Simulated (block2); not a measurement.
# BrF (SMILES FBr): DMRG/ANO-RCC-MB, part 2 of 2

block2 0.5.4. The steps go on from the part before.

## 3. The doublet cation: a single-point energy at DMRG/ANO-RCC-MB

block2_dmrg.py

```python
import numpy as np
from pyscf import cc, dft, gto, mcscf, mp, scf
from pyblock2._pyscf.ao2mo import integrals as itg
from pyblock2.driver.core import DMRGDriver, SymmetryTypes

mol = gto.M(atom="""
F      0.00000000     0.00000000     0.04386054
Br     0.00000000     0.00000000     3.35753310
""", basis="ano-rcc-mb", unit="bohr", charge=1, spin=1, verbose=4)
print("basis functions = %d" % (mol.nao))
mf = scf.ROHF(mol)
mf.conv_tol = 1e-10
mf.max_cycle = 200
mf.kernel()
if not mf.converged:
    mf = mf.newton().run(mf.mo_coeff, mf.mo_occ)
print(f"SCF energy = {mf.e_tot:.10f}")
# single-reference ladder for comparison
ref = scf.UHF(mol).run(mf.make_rdm1(), conv_tol=1e-10)
pt = mp.MP2(ref, frozen=10).run()
mycc = cc.CCSD(ref, frozen=10)
mycc.max_cycle = 150
mycc.kernel()
print("MP2 total energy = %.10f" % (pt.e_tot))
if mycc.converged:
    print(f"CCSD total energy = {mycc.e_tot:.10f}")
    print(f"CCSD(T) total energy = {mycc.e_tot + mycc.ccsd_t():.10f}")
# a few density functionals on the same geometry and basis
ks = dft.UKS(mol, xc="pbe").set(conv_tol=1e-9, verbose=3).run(mf.make_rdm1())
if ks.converged:
    print("E(PBE) = %.8f" % (ks.e_tot))
ks = dft.UKS(mol, xc="hse06").set(conv_tol=1e-9, verbose=3).run(mf.make_rdm1())
if ks.converged:
    print(f"E(HSE06) = {ks.e_tot:.8f}")
ks = dft.UKS(mol, xc="pbe0").set(conv_tol=1e-9, verbose=3).run(mf.make_rdm1())
if ks.converged:
    print("E(PBE0) = %.8f" % (ks.e_tot))
# natural orbitals of MP2 give a compact matrix product state
occ_no, mo = mcscf.addons.make_natural_orbitals(mp.MP2(mf.to_uhf(), frozen=10).run())
mf.mo_coeff = mo
ncas, n_elec, spin, ecore, h1e, g2e, orb_sym = itg.get_rhf_integrals(mf, ncore=10, ncas=13, pg_symm=False, g2e_symm=1)
dmrg = DMRGDriver(scratch="./tmp", symm_type=SymmetryTypes.SU2, stack_mem=1500 << 20, n_threads=1)
# orbital ordering
idx = dmrg.orbital_reordering(h1e, g2e, method="fiedler")
print("orbital order:", idx.tolist())
h1e = h1e[np.ix_(idx, idx)]
g2e = g2e[np.ix_(idx, idx, idx, idx)]
orb_sym = np.array(orb_sym)[idx]
dmrg.initialize_system(n_sites=ncas, n_elec=n_elec, spin=spin, orb_sym=orb_sym)
mpo = dmrg.get_qc_mpo(h1e=h1e, g2e=g2e, ecore=ecore, iprint=0)
occs = np.array([1.8] * 11 + [1.0] * 1 + [0.2] * 1)[idx]
psi = dmrg.get_random_mps(tag="GS", bond_dim=25, nroots=1, occs=occs)
bond_dims = [25] * 4 + [50] * 2 + [75] * 2 + [100] * 4
noises = [0.001] * 4 + [0.0001] * 2 + [0.0001] * 2 + [1e-05] * 4 + [0]
thrds = [1e-07] * 12
e = dmrg.dmrg(mpo, psi, n_sweeps=18, tol=1e-07, bond_dims=bond_dims, noises=noises, thrds=thrds, iprint=1)
ms, dws, es = dmrg.get_dmrg_results()
print("discarded weight = %.3e" % (dws[-1]))
print("final energy = %.10f" % (e))
# FCI check
ci = mcscf.CASCI(mf, 13, (12, 11))
ci.fix_spin_(ss=0.75)
ci.fcisolver.conv_tol = 1e-10
ci.fcisolver.max_cycle = 200
ci.kernel()
print("exact diagonalisation = %.10f" % (ci.e_tot))
```

The run is started by

```
$ python block2_dmrg.py
```

Output:

```text
[INPUT] verbose = 4
[INPUT] num. atoms = 2
[INPUT] num. electrons = 43
[INPUT] charge = 1
[INPUT] spin (= nelec alpha-beta = 2S) = 1
[INPUT] symmetry False subgroup None
[INPUT] Mole.unit = bohr
[INPUT] Symbol           X                Y                Z      unit          X                Y                Z       unit  Magmom
[INPUT]  1 F      0.000000000000   0.000000000000   0.023209998227 AA    0.000000000000   0.000000000000   0.043860540000 Bohr   0.0
[INPUT]  2 Br     0.000000000000   0.000000000000   1.776730001430 AA    0.000000000000   0.000000000000   3.357533100000 Bohr   0.0

nuclear repulsion = 95.060690003722
number of shells = 5
number of NR pGTOs = 167
number of NR cGTOs = 23
basis = ano-rcc-mb
ecp = {}
CPU time:         0.50
basis functions = 23

******** <class 'pyscf.scf.rohf.ROHF'> ********
method = ROHF
initial guess = minao
damping factor = 0
level_shift factor = 0
DIIS = <class 'pyscf.scf.diis.CDIIS'>
diis_start_cycle = 1
diis_space = 8
diis_damp = 0
SCF conv_tol = 1e-10
SCF conv_tol_grad = None
SCF max_cycles = 200
direct_scf = True
direct_scf_tol = 1e-13
chkfile to save SCF result = tmpyszxb97b
max_memory 1800 MB (current use 122 MB)
num. doubly occ = 21  num. singly occ = 1
Set gradient conv threshold to 1e-05
init E= -2649.82309578225
[... the frontier-level lines of each cycle are left out ...]
cycle= 1 E= -2649.25415505851  delta_E= 0.569  |g|= 0.217  |ddm|= 1.62
cycle= 2 E= -2649.28016302275  delta_E= -0.026  |g|= 0.091  |ddm|= 0.424
cycle= 3 E= -2649.28805301169  delta_E= -0.00789  |g|= 0.0449  |ddm|= 0.184
cycle= 4 E= -2649.29064953898  delta_E= -0.0026  |g|= 0.0239  |ddm|= 0.0935
cycle= 5 E= -2649.29193658181  delta_E= -0.00129  |g|= 0.00244  |ddm|= 0.114
cycle= 6 E= -2649.29194232575  delta_E= -5.74e-06  |g|= 6.74e-05  |ddm|= 0.00659
cycle= 7 E= -2649.29194233598  delta_E= -1.02e-08  |g|= 9.54e-06  |ddm|= 0.000337
cycle= 8 E= -2649.29194233611  delta_E= -1.26e-10  |g|= 1.33e-06  |ddm|= 3.79e-05
cycle= 9 E= -2649.29194233611  delta_E= -2.73e-12  |g|= 2.81e-07  |ddm|= 9.11e-06
Extra cycle  E= -2649.29194233611  delta_E= -9.09e-13  |g|= 1.23e-07  |ddm|= 7.05e-07
converged SCF energy = -2649.29194233611
SCF energy = -2649.2919423361

******** <class 'pyscf.scf.uhf.UHF'> ********
method = UHF
initial guess = minao
damping factor = 0
level_shift factor = 0
DIIS = <class 'pyscf.scf.diis.CDIIS'>
diis_start_cycle = 1
diis_space = 8
diis_damp = 0
SCF conv_tol = 1e-10
SCF conv_tol_grad = None
SCF max_cycles = 50
direct_scf = True
direct_scf_tol = 1e-13
chkfile to save SCF result = tmpzh5gitre
max_memory 1800 MB (current use 126 MB)
number electrons alpha = 22  beta = 21
Set gradient conv threshold to 1e-05
init E= -2649.29194233611
cycle= 1 E= -2649.29220394296  delta_E= -0.000262  |g|= 0.00814  |ddm|= 0.022
cycle= 2 E= -2649.29235330387  delta_E= -0.000149  |g|= 0.00699  |ddm|= 0.0173
cycle= 3 E= -2649.29259941478  delta_E= -0.000246  |g|= 0.00666  |ddm|= 0.0317
cycle= 4 E= -2649.29222707829  delta_E= 0.000372  |g|= 0.00657  |ddm|= 0.0496
cycle= 5 E= -2649.2885923506  delta_E= 0.00363  |g|= 0.012  |ddm|= 0.436
cycle= 6 E= -2649.28986239148  delta_E= -0.00127  |g|= 0.0103  |ddm|= 0.131
cycle= 7 E= -2649.2948397724  delta_E= -0.00498  |g|= 0.0106  |ddm|= 0.739
cycle= 8 E= -2649.29485346137  delta_E= -1.37e-05  |g|= 0.00999  |ddm|= 0.00133
cycle= 9 E= -2649.29414359129  delta_E= 0.00071  |g|= 0.012  |ddm|= 0.206
cycle= 10 E= -2649.29367301146  delta_E= 0.000471  |g|= 0.00656  |ddm|= 0.451
cycle= 11 E= -2649.29498787675  delta_E= -0.00131  |g|= 0.000701  |ddm|= 0.271
cycle= 12 E= -2649.29495995594  delta_E= 2.79e-05  |g|= 0.00181  |ddm|= 0.0531
cycle= 13 E= -2649.29499397476  delta_E= -3.4e-05  |g|= 4.68e-05  |ddm|= 0.0372
cycle= 14 E= -2649.29499397573  delta_E= -9.64e-10  |g|= 1.83e-05  |ddm|= 0.00076
cycle= 15 E= -2649.29499397749  delta_E= -1.76e-09  |g|= 1.43e-05  |ddm|= 0.000106
cycle= 16 E= -2649.29499397985  delta_E= -2.36e-09  |g|= 1.57e-06  |ddm|= 0.000282
cycle= 17 E= -2649.29499397987  delta_E= -2.73e-11  |g|= 1e-07  |ddm|= 3.27e-05
Extra cycle  E= -2649.29499397987  delta_E=    0  |g|= 8.35e-08  |ddm|= 2.35e-07
converged SCF energy = -2649.29499397987  <S^2> = 0.89869518  2S+1 = 2.143544

******** <class 'pyscf.mp.ump2.UMP2'> ********
nocc = (np.int64(12), np.int64(11)), nmo = (13, 13)
frozen orbitals 10
max_memory 1800 MB (current use 130 MB)
E(UMP2) = -2649.32214386066  E_corr = -0.0271498807844438
E(SCS-UMP2) = -2649.3254595798  E_corr = -0.0304655999224804
E_corr(same-spin) = -0.00243952732944476
E_corr(oppo-spin) = -0.024710353454999

******** <class 'pyscf.cc.uccsd.UCCSD'> ********
CC2 = 0
CCSD nocc = (np.int64(12), np.int64(11)), nmo = (13, 13)
frozen orbitals 10
max_cycle = 150
direct = 0
conv_tol = 1e-07
conv_tol_normt = 1e-06
diis_space = 6
diis_start_cycle = 0
diis_start_energy_diff = 1e+09
max_memory 1800 MB (current use 130 MB)
Init t2, MP2 energy = -0.0271498816264465
Init E_corr(UCCSD) = -0.0271498816264571
cycle = 1  E_corr(UCCSD) = -0.0360420867091229  dE = -0.00889220508  norm(t1,t2) = 0.0764575
cycle = 2  E_corr(UCCSD) = -0.0416380388411736  dE = -0.00559595213  norm(t1,t2) = 0.0559616
cycle = 3  E_corr(UCCSD) = -0.0555334674584933  dE = -0.0138954286  norm(t1,t2) = 0.0442144
cycle = 4  E_corr(UCCSD) = -0.0534971694360588  dE = 0.00203629802  norm(t1,t2) = 0.0161586
cycle = 5  E_corr(UCCSD) = -0.0554202081700629  dE = -0.00192303873  norm(t1,t2) = 0.007942
cycle = 6  E_corr(UCCSD) = -0.0565989531881686  dE = -0.00117874502  norm(t1,t2) = 0.0051382
cycle = 7  E_corr(UCCSD) = -0.0553930966957794  dE = 0.00120585649  norm(t1,t2) = 0.0037617
cycle = 8  E_corr(UCCSD) = -0.0559512461389908  dE = -0.000558149443  norm(t1,t2) = 0.00149985
cycle = 9  E_corr(UCCSD) = -0.055867594004161  dE = 8.36521348e-05  norm(t1,t2) = 0.000367618
cycle = 10  E_corr(UCCSD) = -0.0558661609247799  dE = 1.43307938e-06  norm(t1,t2) = 0.000154059
cycle = 11  E_corr(UCCSD) = -0.0558616109466626  dE = 4.54997812e-06  norm(t1,t2) = 9.08856e-05
cycle = 12  E_corr(UCCSD) = -0.0558629224757216  dE = -1.31152906e-06  norm(t1,t2) = 3.68788e-05
cycle = 13  E_corr(UCCSD) = -0.0558635100221768  dE = -5.87546455e-07  norm(t1,t2) = 1.39455e-05
cycle = 14  E_corr(UCCSD) = -0.0558639859130983  dE = -4.75890922e-07  norm(t1,t2) = 8.61737e-06
cycle = 15  E_corr(UCCSD) = -0.0558645719610844  dE = -5.86047986e-07  norm(t1,t2) = 3.02827e-06
cycle = 16  E_corr(UCCSD) = -0.0558646537234627  dE = -8.17623784e-08  norm(t1,t2) = 8.68925e-07
UCCSD converged
E(UCCSD) = -2649.350858633598  E_corr = -0.05586465372346272
MP2 total energy = -2649.3221438607
CCSD total energy = -2649.3508586336
UCCSD(T) correction = -0.000929274180975403
CCSD(T) total energy = -2649.3517879078
radial grids:
    Treutler-Ahlrichs [JCP 102, 346 (1995); DOI:10.1063/1.469408] (M4) radial grids

becke partition: Becke, JCP 88, 2547 (1988); DOI:10.1063/1.454033
pruning grids: <function nwchem_prune at 0xe5b56b9d8180>
grids dens level: 3
symmetrized grids: False
atomic radii adjust function: <function treutler_atomic_radii_adjust at 0xe5b56b9d8680>
tot grids = 34688
























SCF not converged.
SCF energy = -2651.0956633073 after 50 cycles  <S^2> = 0.75007447  2S+1 = 2.0000745
radial grids:
    Treutler-Ahlrichs [JCP 102, 346 (1995); DOI:10.1063/1.469408] (M4) radial grids

becke partition: Becke, JCP 88, 2547 (1988); DOI:10.1063/1.454033
pruning grids: <function nwchem_prune at 0xe5b56b9d8180>
grids dens level: 3
symmetrized grids: False
atomic radii adjust function: <function treutler_atomic_radii_adjust at 0xe5b56b9d8680>
tot grids = 34688
converged SCF energy = -2651.13584887805  <S^2> = 0.7502617  2S+1 = 2.0002617
E(HSE06) = -2651.13584888
radial grids:
    Treutler-Ahlrichs [JCP 102, 346 (1995); DOI:10.1063/1.469408] (M4) radial grids

becke partition: Becke, JCP 88, 2547 (1988); DOI:10.1063/1.454033
pruning grids: <function nwchem_prune at 0xe5b56b9d8180>
grids dens level: 3
symmetrized grids: False
atomic radii adjust function: <function treutler_atomic_radii_adjust at 0xe5b56b9d8680>
tot grids = 34688
converged SCF energy = -2651.13204548759  <S^2> = 0.75032651  2S+1 = 2.0003265
E(PBE0) = -2651.13204549

******** <class 'pyscf.mp.ump2.UMP2'> ********
nocc = (np.int64(12), np.int64(11)), nmo = (13, 13)
frozen orbitals 10
max_memory 1800 MB (current use 185 MB)
E(UMP2) = -2649.32951081104  E_corr = -0.0375684749281677
E(SCS-UMP2) = -2649.33369582525  E_corr = -0.0417534891354221
E_corr(same-spin) = -0.00384078551351439
E_corr(oppo-spin) = -0.0337276894146533
orbital order: [9, 5, 10, 7, 6, 12, 8, 11, 3, 2, 0, 1, 4]

Sweep =    0 | Direction =  forward | Bond dimension =   25 | Noise =  1.00e-03 | Dav threshold =  1.00e-07
Time elapsed =      0.167 | E =   -2649.2970531282 | DW = 2.53458e-09

Sweep =    1 | Direction = backward | Bond dimension =   25 | Noise =  1.00e-03 | Dav threshold =  1.00e-07
Time elapsed =      0.384 | E =   -2649.3515480810 | DE = -5.45e-02 | DW = 5.05615e-07

Sweep =    2 | Direction =  forward | Bond dimension =   25 | Noise =  1.00e-03 | Dav threshold =  1.00e-07
Time elapsed =      0.620 | E =   -2649.3535689643 | DE = -2.02e-03 | DW = 7.96700e-08

Sweep =    3 | Direction = backward | Bond dimension =   25 | Noise =  1.00e-03 | Dav threshold =  1.00e-07
Time elapsed =      0.846 | E =   -2649.3535766360 | DE = -7.67e-06 | DW = 7.52612e-07

Sweep =    4 | Direction =  forward | Bond dimension =   50 | Noise =  1.00e-04 | Dav threshold =  1.00e-07
Time elapsed =      1.164 | E =   -2649.3535776171 | DE = -9.81e-07 | DW = 2.90359e-13

Sweep =    5 | Direction = backward | Bond dimension =   50 | Noise =  1.00e-04 | Dav threshold =  1.00e-07
Time elapsed =      1.549 | E =   -2649.3535776171 | DE = 3.13e-13 | DW = 8.62720e-12

Sweep =    6 | Direction =  forward | Bond dimension =   75 | Noise =  1.00e-04 | Dav threshold =  1.00e-07
Time elapsed =      2.026 | E =   -2649.3535776171 | DE = -1.42e-13 | DW = 1.21072e-18

Sweep =    7 | Direction = backward | Bond dimension =   75 | Noise =  1.00e-04 | Dav threshold =  1.00e-07
Time elapsed =      2.550 | E =   -2649.3535776171 | DE = 0.00e+00 | DW = 5.24825e-16

Sweep =    8 | Direction =  forward | Bond dimension =  100 | Noise =  1.00e-05 | Dav threshold =  1.00e-07
Time elapsed =      3.078 | E =   -2649.3535776171 | DE = 2.56e-13 | DW = 2.13758e-20

Sweep =    9 | Direction = backward | Bond dimension =  100 | Noise =  1.00e-05 | Dav threshold =  1.00e-07
Time elapsed =      3.626 | E =   -2649.3535776171 | DE = -8.53e-14 | DW = 3.46968e-20

Sweep =   10 | Direction =  forward | Bond dimension =  100 | Noise =  1.00e-05 | Dav threshold =  1.00e-07
Time elapsed =      4.168 | E =   -2649.3535776171 | DE = -1.99e-13 | DW = 1.89810e-20

Sweep =   11 | Direction = backward | Bond dimension =  100 | Noise =  1.00e-05 | Dav threshold =  1.00e-07
Time elapsed =      4.713 | E =   -2649.3535776171 | DE = 2.84e-14 | DW = 4.19083e-20

Sweep =   12 | Direction =  forward | Bond dimension =  100 | Noise =  0.00e+00 | Dav threshold =  1.00e-08
Time elapsed =      5.085 | E =   -2649.3535776490 | DE = -3.19e-08 | DW = 9.15235e-21

discarded weight = 9.152e-21
final energy = -2649.3535776490

******** <class 'pyscf.mcscf.casci.CASCI'> ********
CAS (12e+11e, 13o), ncore = 10, nvir = 0
natorb = False
canonicalization = True
sorting_mo_energy = False
max_memory 1800 MB (current use 292 MB)
******** <class 'pyscf.fci.addons.SpinPenaltyFCISolver'> ********
max. cycles = 200
conv_tol = 1e-10
davidson only = True
linear dependence = 1e-12
level shift = 0.001
max iter space = 12
max_memory 1800 MB
nroots = 1
pspace_size = 400
spin = None
Density matrix diagonal elements [1.9999991  1.99999871 1.99999708 1.99999362 1.99997765 1.99961624
 1.99770175 1.99906335 1.99687577 1.9283976  1.8915105  1.07085511
 0.11601351]
CASCI converged
CASCI E = -2649.35357765407  E(CI) = -214.076178769819  S^2 = 0.7500000
exact diagonalisation = -2649.3535776541
```

Run time: 30 s. Hardware: 1 thread of Arm Neoverse V2, shared host; peak memory 0.28 GiB.

## 4. Outcome

What follows sums up all 2 parts.

Level: DMRG/ANO-RCC-MB, 10 core orbitals frozen.

```
                                                                       quantity           value
                                           run 1, DMRG/ANO-RCC-MB: total energy  -2649.78832 Eh
run 1, DMRG/ANO-RCC-MB: dipole moment (of the density that the program reports)          1.19 D
                         run 1, DMRG/ANO-RCC-MB: T1 diagnostic of the CCSD step           0.006
                                                   doublet cation: total energy  -2649.35358 Eh
                             vertical ionisation energy (to the doublet cation)       11.830 eV
```

In words: Removing an electron at fixed nuclei costs 11.83 eV (1141 kJ/mol). In a minimal basis such a difference can be off by several eV, whatever the method. The basis (run 1, DMRG/ANO-RCC-MB) was made for a relativistic Hamiltonian, but the run is non-relativistic. The basis (doublet cation) was made for a relativistic Hamiltonian, but the run is non-relativistic.
